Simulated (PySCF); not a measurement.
# 2-amino-1-fluorobenzene: NMR shifts in gas and solvents

Aim: compute the NMR shifts of 2-amino-1-fluorobenzene (`Nc1ccccc1F`), and see what a dielectric continuum does where one was used.

Programs: PySCF 2.14.0, with density-fitted response routines of our own. Each step states its level of theory. These are calculated values for one molecule, in the gas phase or a continuum, unless marked as measured. Atoms count from 0, in the outputs and in this text.

**Experimental background.**

From Viesser, Ducati, Tormena, Autschbach, PCCP 2018 (ESI), for a solution: 13C shift of C6 in CDCl3 against TMS 151.94 ppm.

G. Saielli, R. Bini, A. Bagno, Computational 19F NMR. 2. Organic compounds, RSC Adv. 2014, ESI (exp. from Berger-Braun-Kalinowski 1994 and Everett 1995) reports: 19F shift of F7 against CFCl3 (phase not stated) -135.9 ppm.

How close the calculation comes is told below.

### 1 Starting geometry

14 atoms, charge 0, multiplicity 1; geometry from: GFN2-xTB. The atoms were then displaced at random by about 0.01 Å, so the start is not that level's minimum.

Bonds of the start (Å): N0–C1 1.35, C1–C2 1.38, C2–C3 1.43, C3–C4 1.36, C4–C5 1.39, C5–C6 1.36, C6–F7 1.37, C6–C1 1.41, N0–H8 1.04, N0–H9 1.00, C2–H10 1.08, C3–H11 1.07, C4–H12 1.05, C5–H13 1.07.

### 2 Relaxing the molecule at PBE0-D3(BJ)/def2-TZVP

What the job is given:

```
{"job": {"xc": "PBE0", "basis": "def2-TZVP", "d3": "d3bj", "grid": 2, "shake": 0.01, "kind": "geom"}, "charge": 0, "multiplicity": 1}
N     -2.266870    -0.139610     0.049230
C     -0.919440    -0.068810     0.037940
C     -0.151260    -1.143000     0.450320
C      1.280540    -1.090330     0.370930
C      1.883820     0.021370    -0.138230
C      1.130820     1.119030    -0.548260
C     -0.227900     1.051740    -0.456610
F     -0.963520     2.131930    -0.856160
H     -2.769790     0.771830    -0.024630
H     -2.721320    -0.789250     0.665830
H     -0.633120    -2.021130     0.859780
H      1.834190    -1.938200     0.714660
H      2.934100     0.071210    -0.202800
H      1.582590     2.008150    -0.929760
```

Run with:

```console
OMP_NUM_THREADS=1 python probes_run.py task.json out
```

One launch serves the whole session: the jobs run in the order shown.

Output:

```text
step   0  E = -386.56567282  max force = 0.050271
step   1  E = -386.56907883  max force = 0.011093
step   2  E = -386.57085890  max force = 0.014348
step   3  E = -386.57101079  max force = 0.009186
step   4  E = -386.57150598  max force = 0.004607
step   5  E = -386.57152294  max force = 0.003695
step   6  E = -386.57161564  max force = 0.000714
step   7  E = -386.57164009  max force = 0.000708
step   8  E = -386.57165435  max force = 0.001161
step   9  E = -386.57166252  max force = 0.000396
optimisation converged
```

Run time: 6.2 min. Hardware: 1 thread of Arm Neoverse V1, shared host; peak memory 1.6 GiB.

Along the way:

```
step  energy from step 0 (eV)  largest force component (eV/Å)
   0                   0.0000                          2.5850
   1                  -0.0927                          0.5704
   2                  -0.1411                          0.7378
   3                  -0.1453                          0.4724
   4                  -0.1587                          0.2369
   5                  -0.1592                          0.1900
   6                  -0.1617                          0.0367
   7                  -0.1624                          0.0364
   8                  -0.1628                          0.0597
   9                  -0.1630                          0.0204
```

Distances of close pairs at the start and the end, largest changes first:

```
  bond  before (Å)  after (Å)  change (Å)
 C2–C3       1.435      1.386      -0.049
 N0–H8       1.044      1.007      -0.037
 N0–C1       1.349      1.380      +0.031
C4–H12       1.053      1.083      +0.029
 C3–C4       1.363      1.386      +0.023
 C6–F7       1.367      1.349      -0.018
C5–H13       1.068      1.083      +0.015
C3–H11       1.069      1.084      +0.014
```

The next job starts from the end point, and lists it.

```
                         at the end point                value
  point group (found at 0.08 Å tolerance)                   C1
rotational constants (GHz, main isotopes)  3.344, 2.240, 1.343
                        dipole moment (D)                 1.68
```

### 3 Shielding tensors: PBE0/pcSseg-2

What the job is given:

```
{"job": {"kind": "nmr", "xc": "PBE0", "basis": "pcSseg-2"}, "charge": 0, "multiplicity": 1}
N     -2.296783    -0.075064     0.093254
C     -0.917052    -0.063938     0.049152
C     -0.139501    -1.174618     0.374703
C      1.241186    -1.138394     0.262601
C      1.885838     0.006856    -0.178457
C      1.131875     1.126334    -0.505769
C     -0.236483     1.071016    -0.388374
F     -0.976981     2.155550    -0.695727
H     -2.732960     0.831491     0.126486
H     -2.705471    -0.738461     0.729358
H     -0.634836    -2.077903     0.715278
H      1.816841    -2.018584     0.523232
H      2.964379     0.035600    -0.266487
H      1.590753     2.045183    -0.850030
```

Level: GIAO PBE0/pcSseg-2 NMR shielding, non-relativistic, gas phase.

Output:

```text
coarse grid: 12384 points
cycle   1  E = -386.4914894650  dE =  1.458e+00  |g| = 5.710e-01  |ddm| = 3.107e+00
cycle   2  E = -386.4507864424  dE =  4.070e-02  |g| = 7.354e-01  |ddm| = 1.181e+00
cycle   3  E = -386.5554838261  dE = -1.047e-01  |g| = 1.145e-01  |ddm| = 6.188e-01
cycle   4  E = -386.5583997980  dE = -2.916e-03  |g| = 4.727e-02  |ddm| = 1.446e-01
cycle   5  E = -386.5589572228  dE = -5.574e-04  |g| = 1.174e-02  |ddm| = 4.590e-02
cycle   6  E = -386.5589834949  dE = -2.627e-05  |g| = 4.667e-03  |ddm| = 1.195e-02
cycle   7  E = -386.5589883535  dE = -4.859e-06  |g| = 6.247e-04  |ddm| = 3.420e-03
final grid: 122080 points
cycle   8  E = -386.5604827570  dE = -1.066e-04  |g| = 7.763e-03  |ddm| = 7.227e-02
cycle   9  E = -386.5604769235  dE =  5.833e-06  |g| = 9.681e-03  |ddm| = 1.461e-02
cycle  10  E = -386.5604969004  dE = -1.998e-05  |g| = 1.321e-03  |ddm| = 7.367e-03
cycle  11  E = -386.5604971563  dE = -2.559e-07  |g| = 3.574e-04  |ddm| = 1.417e-03
cycle  12  E = -386.5604971760  dE = -1.969e-08  |g| = 8.156e-05  |ddm| = 2.688e-04
cycle  13  E = -386.5604971770  dE = -9.917e-10  |g| = 4.998e-05  |ddm| = 1.153e-04
cycle  14  E = -386.5604971776  dE = -6.662e-10  |g| = 5.463e-06  |ddm| = 4.659e-05
converged SCF energy = -386.5604971776

GIAO shielding tensors (ppm)
atom      isotropic    diamagn.    paramagn.     s11        s22        s33       span
  0 N      201.992     313.785    -111.793    171.571    195.438    238.967     67.396
  1 C       40.912     256.481    -215.569    -30.676      6.044    147.367    178.043
  2 C       62.814     255.661    -192.848    -26.660     54.153    160.949    187.609
  3 C       52.477     251.569    -199.092    -59.990     41.975    175.447    235.437
  4 C       60.257     252.438    -192.181    -42.836     50.430    173.177    216.013
  5 C       62.000     256.153    -194.153    -27.088     46.528    166.559    193.647
  6 C       23.124     252.600    -229.477    -43.250     30.563     82.058    125.309
  7 F      320.318     469.065    -148.747    254.282    298.428    408.244    153.962
  8 H       27.692      31.313      -3.621     19.691     28.236     35.150     15.459
  9 H       28.289      30.830      -2.540     21.250     26.858     36.760     15.510
 10 H       24.596      32.722      -8.126     21.128     24.031     28.629      7.502
 11 H       24.310      30.527      -6.217     21.153     24.508     27.269      6.116
 12 H       24.626      30.039      -5.413     21.309     25.411     27.157      5.848
 13 H       24.293      31.192      -6.899     21.334     24.034     27.511      6.177
```

It took 76 s on 1 thread of Arm Neoverse V1, shared host; peak memory 1.6 GiB.

The references, computed at this level on geometries of the same kind, shield at (ppm): 1H TMS 31.52, 13C TMS 186.0, 19F CFCl3 174.3, 15N NH3 263.8. Their shielding less the atom's gives the shift. The references are single molecules in the gas phase, so shifts against H2O, NH3, PH3, H3PO4 or CFCl3 are not on the usual liquid scales and can be off by tens of ppm. Atoms listed in one row are averaged.

```
 atoms                           environment  σ (ppm)  δ (ppm)    measured
    C6      aromatic carbon bearing fluorine     23.1    162.9   151.9 [a]
    C1      aromatic carbon bearing nitrogen     40.9    145.1           –
    C3                           aromatic CH     52.5    133.6           –
    C4                           aromatic CH     60.3    125.8           –
    C5                           aromatic CH     62.0    124.0           –
    C2                           aromatic CH     62.8    123.2           –
   H13            hydrogen on an aromatic CH    24.29     7.23           –
   H11            hydrogen on an aromatic CH    24.31     7.21           –
   H10            hydrogen on an aromatic CH    24.60     6.93           –
   H12            hydrogen on an aromatic CH    24.63     6.90           –
H8, H9  hydrogen on an aniline-type nitrogen    27.99     3.53           –
    N0                 aniline-type nitrogen    202.0     61.8           –
    F7                         aryl fluorine    320.3   -146.0  -135.9 [b]
```

Measured data from: [a] solution, CDCl3; Viesser, Ducati, Tormena, Autschbach, PCCP 2018 (ESI), against TMS; [b] G. Saielli, R. Bini, A. Bagno, Computational 19F NMR. 2. Organic compounds, RSC Adv. 2014, ESI (exp. from Berger-Braun-Kalinowski 1994 and Everett 1995), against CFCl3.

Charges from the same density, by scheme (e):

```
atoms  Mulliken    IAO  Hirshfeld  ESP fit
   N0     -0.31  -0.54      -0.20    -0.71
   C1      0.05   0.09       0.03     0.14
   C2     -0.05  -0.20      -0.07    -0.19
   C3     -0.04  -0.15      -0.06    -0.26
   C4     -0.01  -0.18      -0.07    -0.08
   C5     -0.10  -0.19      -0.07    -0.37
   C6      0.38   0.25       0.06     0.37
   F7     -0.30  -0.29      -0.09    -0.22
```

Mayer bond orders: N0–C1 1.11, C1–C2 1.30, C2–C3 1.44, C3–C4 1.43, C4–C5 1.34, C5–C6 1.50, C6–F7 0.78, C6–C1 1.46.

Ring of atoms C1, C2, C3, C4, C5, C6: NICS(0) -10.3, NICS(1) -9.4, NICS(1)zz -25.7 ppm (means of both faces).

Orbitals, density, ELF and potential are computed afterwards from the orbital file.

Frontier orbitals at PBE0/pcSseg-2, with the share of their density that lies nearest to each atom:

```
orbital  energy (eV)                                                 lies on
   HOMO        -6.12                N0 24 %; C4 18 %; C1, C6 about 14 % each
   LUMO        -0.20  C2, C5 about 20 % each; C6 11 %; C1, C3 about 8 % each
```

ELF in a plane through or near 14 of the atoms.

Ten even steps from '0' (0.00) to '9' (1.00):
```
0000000000000000000000000000
0000000000000000000000000000
0000000000000000000000000000
0000000156300058750000000000
0000001899820299992000000000
0000003999961499991000000000
0000000699965589950045100000
0000000035429474311799600000
0000254248427548634899500000
0003899941751152257355100000
0004899945551164257477200000
0001698648736528622799610000
0000021025497682210389500000
0000000179975458785000000000
0000000599992055287200000000
0000000599980068874100000000
0000000158730035431000000000
0000000000000000000000000000
0000000000000000000000000000
0000000000000000000000000000
```
The map spans 11.1 Å across and 9.7 Å up, centred on the molecule. Atoms in the plane (x, y in Å): N0 (2.3, 0.1), C1 (0.9, 0.1), C2 (0.1, 1.2), C3 (-1.2, 1.2), C4 (-1.9, -0.1), C5 (-1.1, -1.2), C6 (0.2, -1.1), F7 (1.0, -2.3), H8 (2.8, -0.8), H9 (2.7, 0.9), H10 (0.6, 2.2), H11 (-1.8, 2.1), H12 (-3.0, -0.1), H13 (-1.6, -2.2).

log10 of the density (e/Å³) in the same plane.

Values, 10 rows by 14 columns:
```
-4.0 -4.0 -4.0 -4.0 -4.0 -4.0 -4.0 -4.0 -4.0 -4.0 -4.0 -4.0 -4.0 -4.0
-4.0 -4.0 -4.0 -3.7 -3.0 -3.0 -3.2 -2.8 -2.8 -3.4 -4.0 -4.0 -4.0 -4.0
-4.0 -4.0 -3.8 -2.4 -1.3 -1.1 -1.6 -1.0 -1.1 -2.1 -3.1 -3.7 -4.0 -4.0
-4.0 -4.0 -3.3 -1.9 -0.3  0.2 -0.2  0.2 -0.3 -1.5 -1.4 -2.1 -3.1 -4.0
-4.0 -3.3 -2.2 -1.1 -0.3  0.4  0.1  0.3 -0.1 -0.2  0.3 -1.1 -2.5 -4.0
-4.0 -2.9 -1.6  0.1  0.4  0.2 -0.6  0.0  0.5  0.3  0.4 -1.1 -2.5 -4.0
-4.0 -3.5 -2.4 -1.5 -0.6  1.0  0.3  1.6 -0.3 -1.0 -0.6 -1.5 -2.8 -4.0
-4.0 -4.0 -3.7 -2.4 -0.7  0.1 -0.7  0.0  1.8 -0.3 -2.0 -3.0 -3.9 -4.0
-4.0 -4.0 -4.0 -3.1 -2.0 -1.7 -2.0 -1.2 -0.7 -1.5 -2.9 -4.0 -4.0 -4.0
-4.0 -4.0 -4.0 -4.0 -3.7 -3.5 -3.6 -3.1 -2.9 -3.4 -4.0 -4.0 -4.0 -4.0
```
The map spans 11.1 Å across and 9.7 Å up, centred on the molecule. Atoms in the plane (x, y in Å): N0 (2.3, 0.1), C1 (0.9, 0.1), C2 (0.1, 1.2), C3 (-1.2, 1.2), C4 (-1.9, -0.1), C5 (-1.1, -1.2), C6 (0.2, -1.1), F7 (1.0, -2.3), H8 (2.8, -0.8), H9 (2.7, 0.9), H10 (0.6, 2.2), H11 (-1.8, 2.1), H12 (-3.0, -0.1), H13 (-1.6, -2.2).

On the surface of density 0.002 e/bohr³ the electrostatic potential runs, from the 1st to the 99th percentile, from -1.04 V near N0 to 1.94 V near H9.

### 4 NMR shieldings: KT3/pcSseg-2

The job, as its differences from that of step 3:

```diff
@@ -1,2 +1,2 @@
-{"job": {"kind": "nmr", "xc": "PBE0", "basis": "pcSseg-2"}, "charge": 0, "multiplicity": 1}
+{"job": {"kind": "nmr", "xc": "KT3", "basis": "pcSseg-2", "pop": false}, "charge": 0, "multiplicity": 1}
 N     -2.296783    -0.075064     0.093254
```

With the program's defaults for keys left out, this is: GIAO KT3/pcSseg-2 NMR shielding, non-relativistic, gas phase.

Output:

```text
coarse grid: 12384 points
cycle   1  E = -392.6826815666  dE =  1.226e+00  |g| = 7.655e-01  |ddm| = 4.019e+00
cycle   2  E = -392.4889733343  dE =  1.937e-01  |g| = 1.235e+00  |ddm| = 2.449e+00
cycle   3  E = -392.7922894971  dE = -3.033e-01  |g| = 2.080e-01  |ddm| = 1.691e+00
cycle   4  E = -392.8023775047  dE = -1.009e-02  |g| = 7.743e-02  |ddm| = 2.479e-01
cycle   5  E = -392.8038483468  dE = -1.471e-03  |g| = 3.289e-02  |ddm| = 1.046e-01
cycle   6  E = -392.8041127222  dE = -2.644e-04  |g| = 8.012e-03  |ddm| = 3.216e-02
cycle   7  E = -392.8041257258  dE = -1.300e-05  |g| = 2.510e-03  |ddm| = 7.405e-03
cycle   8  E = -392.8041271980  dE = -1.472e-06  |g| = 1.059e-03  |ddm| = 2.829e-03
final grid: 122080 points
cycle   9  E = -392.8114361222  dE = -4.756e-04  |g| = 1.951e-02  |ddm| = 4.994e-01
cycle  10  E = -392.8112763904  dE =  1.597e-04  |g| = 3.688e-02  |ddm| = 4.979e-02
cycle  11  E = -392.8114885171  dE = -2.121e-04  |g| = 2.478e-03  |ddm| = 3.432e-02
cycle  12  E = -392.8114893567  dE = -8.396e-07  |g| = 1.706e-03  |ddm| = 3.134e-03
cycle  13  E = -392.8114900929  dE = -7.362e-07  |g| = 5.976e-04  |ddm| = 1.688e-03
cycle  14  E = -392.8114901902  dE = -9.728e-08  |g| = 7.741e-05  |ddm| = 5.757e-04
cycle  15  E = -392.8114901913  dE = -1.089e-09  |g| = 3.900e-05  |ddm| = 1.098e-04
cycle  16  E = -392.8114901916  dE = -3.620e-10  |g| = 1.345e-05  |ddm| = 3.833e-05
converged SCF energy = -392.8114901916

GIAO shielding tensors (ppm)
atom      isotropic    diamagn.    paramagn.     s11        s22        s33       span
  0 N      197.507     312.239    -114.732    167.059    189.934    235.528     68.470
  1 C       49.239     263.369    -214.131    -10.515     15.843    142.388    152.903
  2 C       70.746     259.211    -188.465    -10.248     66.460    156.027    166.275
  3 C       61.634     255.137    -193.503    -39.966     55.561    169.308    209.274
  4 C       68.194     256.307    -188.113    -24.633     62.812    166.404    191.037
  5 C       70.797     258.945    -188.148     -8.991     59.749    161.632    170.623
  6 C       29.262     255.916    -226.654    -24.798     32.980     79.604    104.401
  7 F      306.213     470.069    -163.856    238.863    288.580    391.197    152.335
  8 H       27.800      31.618      -3.818     20.049     28.503     34.847     14.798
  9 H       28.467      31.018      -2.551     21.836     27.129     36.435     14.599
 10 H       24.951      32.228      -7.277     21.678     24.580     28.595      6.917
 11 H       24.743      29.324      -4.580     21.713     25.239     27.277      5.564
 12 H       25.004      28.547      -3.543     21.814     26.032     27.166      5.352
 13 H       24.713      30.058      -5.346     21.929     24.704     27.505      5.577
```

Wall time 95 s (1 thread of Arm Neoverse V1, shared host); peak memory 1.4 GiB.

In short: δ C6 154.0, C1 134.0, C3 121.6, C4 115.0, H13 6.92, H11 6.89 ppm.

### 5 Nuclear shieldings: wB97X-D/pcSseg-2

The job, as its differences from that of step 4:

```diff
@@ -1,2 +1,2 @@
-{"job": {"kind": "nmr", "xc": "KT3", "basis": "pcSseg-2", "pop": false}, "charge": 0, "multiplicity": 1}
+{"job": {"kind": "nmr", "xc": "wB97X-D", "basis": "pcSseg-2", "pop": false}, "charge": 0, "multiplicity": 1}
 N     -2.296783    -0.075064     0.093254
```

With the program's defaults for keys left out, this is: GIAO wB97X-D/pcSseg-2 NMR shielding, non-relativistic, gas phase.

Output:

```text
coarse grid: 12384 points
cycle   1  E = -386.7897348621  dE =  1.758e+00  |g| = 5.712e-01  |ddm| = 3.029e+00
cycle   2  E = -386.8013261317  dE = -1.159e-02  |g| = 5.855e-01  |ddm| = 8.595e-01
cycle   3  E = -386.8552527750  dE = -5.393e-02  |g| = 6.625e-02  |ddm| = 3.838e-01
cycle   4  E = -386.8560587579  dE = -8.060e-04  |g| = 2.884e-02  |ddm| = 6.742e-02
cycle   5  E = -386.8562453485  dE = -1.866e-04  |g| = 6.415e-03  |ddm| = 3.260e-02
cycle   6  E = -386.8562548577  dE = -9.509e-06  |g| = 1.975e-03  |ddm| = 8.924e-03
final grid: 122080 points
cycle   7  E = -386.8630100587  dE = -2.556e-04  |g| = 1.102e-02  |ddm| = 7.530e-02
cycle   8  E = -386.8630078954  dE =  2.163e-06  |g| = 1.229e-02  |ddm| = 1.484e-02
cycle   9  E = -386.8630308580  dE = -2.296e-05  |g| = 6.712e-04  |ddm| = 7.328e-03
cycle  10  E = -386.8630309254  dE = -6.739e-08  |g| = 4.797e-04  |ddm| = 1.274e-03
cycle  11  E = -386.8630309695  dE = -4.417e-08  |g| = 8.085e-05  |ddm| = 3.375e-04
cycle  12  E = -386.8630309723  dE = -2.758e-09  |g| = 3.928e-05  |ddm| = 1.305e-04
cycle  13  E = -386.8630309732  dE = -8.959e-10  |g| = 9.681e-06  |ddm| = 7.455e-05
converged SCF energy = -386.8630309732

GIAO shielding tensors (ppm)
atom      isotropic    diamagn.    paramagn.     s11        s22        s33       span
  0 N      204.426     312.664    -108.237    176.140    196.262    240.877     64.737
  1 C       38.450     255.058    -216.608    -36.544      4.547    147.347    183.891
  2 C       61.608     254.010    -192.401    -29.967     53.209    161.582    191.549
  3 C       50.692     250.168    -199.476    -64.560     40.497    176.138    240.697
  4 C       58.773     250.757    -191.984    -47.063     49.267    174.115    221.178
  5 C       60.126     254.046    -193.920    -31.288     44.834    166.832    198.120
  6 C       22.097     252.415    -230.318    -46.678     30.868     82.100    128.778
  7 F      326.622     469.506    -142.884    264.113    306.011    409.743    145.631
  8 H       27.857      31.225      -3.368     19.825     28.366     35.381     15.557
  9 H       28.435      30.848      -2.413     21.306     27.012     36.987     15.680
 10 H       24.680      32.734      -8.055     21.195     24.098     28.747      7.552
 11 H       24.378      30.846      -6.468     21.253     24.510     27.372      6.119
 12 H       24.707      30.389      -5.682     21.421     25.432     27.267      5.846
 13 H       24.355      31.208      -6.853     21.390     24.055     27.619      6.229
```

It took 87 s on 1 thread of Arm Neoverse V1, shared host; peak memory 2 GiB.

In short: δ C6 164.2, C1 147.8, C3 135.6, C4 127.5, H13 7.28, H11 7.26 ppm.

### 6 NMR shieldings: B97-2/pcSseg-2

The job, as its differences from that of step 5:

```diff
@@ -1,2 +1,2 @@
-{"job": {"kind": "nmr", "xc": "wB97X-D", "basis": "pcSseg-2", "pop": false}, "charge": 0, "multiplicity": 1}
+{"job": {"kind": "nmr", "xc": "B97-2", "basis": "pcSseg-2", "pop": false}, "charge": 0, "multiplicity": 1}
 N     -2.296783    -0.075064     0.093254
```

With the program's defaults for keys left out, this is: GIAO B97-2/pcSseg-2 NMR shielding, non-relativistic, gas phase.

Output:

```text
coarse grid: 12384 points
cycle   1  E = -386.7886551705  dE =  1.408e+00  |g| = 6.035e-01  |ddm| = 3.096e+00
cycle   2  E = -386.7363799683  dE =  5.228e-02  |g| = 8.018e-01  |ddm| = 1.280e+00
cycle   3  E = -386.8582779873  dE = -1.219e-01  |g| = 1.231e-01  |ddm| = 6.960e-01
cycle   4  E = -386.8617182525  dE = -3.440e-03  |g| = 4.766e-02  |ddm| = 1.520e-01
cycle   5  E = -386.8622831983  dE = -5.649e-04  |g| = 1.377e-02  |ddm| = 4.746e-02
cycle   6  E = -386.8623224580  dE = -3.926e-05  |g| = 4.755e-03  |ddm| = 1.372e-02
cycle   7  E = -386.8623274822  dE = -5.024e-06  |g| = 7.233e-04  |ddm| = 3.544e-03
final grid: 122080 points
cycle   8  E = -386.8591474821  dE = -1.284e-04  |g| = 6.093e-03  |ddm| = 1.110e-01
cycle   9  E = -386.8591427460  dE =  4.736e-06  |g| = 8.196e-03  |ddm| = 1.331e-02
cycle  10  E = -386.8591529851  dE = -1.024e-05  |g| = 8.603e-04  |ddm| = 7.259e-03
cycle  11  E = -386.8591531162  dE = -1.311e-07  |g| = 4.139e-04  |ddm| = 1.003e-03
cycle  12  E = -386.8591531580  dE = -4.174e-08  |g| = 1.340e-04  |ddm| = 3.962e-04
cycle  13  E = -386.8591531626  dE = -4.615e-09  |g| = 2.161e-05  |ddm| = 1.189e-04
cycle  14  E = -386.8591531627  dE = -1.044e-10  |g| = 5.844e-06  |ddm| = 1.972e-05
converged SCF energy = -386.8591531627

GIAO shielding tensors (ppm)
atom      isotropic    diamagn.    paramagn.     s11        s22        s33       span
  0 N      201.208     313.957    -112.750    171.483    194.270    237.870     66.387
  1 C       42.894     257.325    -214.432    -26.298      8.537    146.442    172.740
  2 C       64.768     255.773    -191.004    -22.845     56.878    160.272    183.117
  3 C       54.674     251.891    -197.217    -55.248     45.057    174.213    229.461
  4 C       62.219     252.610    -190.391    -38.521     53.252    171.924    210.445
  5 C       63.998     256.193    -192.195    -23.054     49.286    165.760    188.814
  6 C       25.032     253.115    -228.083    -38.856     31.999     81.953    120.809
  7 F      321.083     469.695    -148.612    255.516    300.601    407.131    151.615
  8 H       27.802      31.356      -3.554     19.849     28.371     35.187     15.338
  9 H       28.422      30.894      -2.472     21.429     27.024     36.813     15.384
 10 H       24.778      32.813      -8.034     21.328     24.264     28.744      7.416
 11 H       24.491      30.589      -6.098     21.360     24.740     27.374      6.014
 12 H       24.798      30.042      -5.244     21.506     25.621     27.266      5.759
 13 H       24.476      31.194      -6.718     21.528     24.269     27.631      6.102
```

It took 67 s on 1 thread of Arm Neoverse V1, shared host; peak memory 1.8 GiB.

This run: δ C6 160.3, C1 142.5, C3 130.7, C4 123.2, H13 7.16, H11 7.14 ppm.

[end of part 1 of 2]
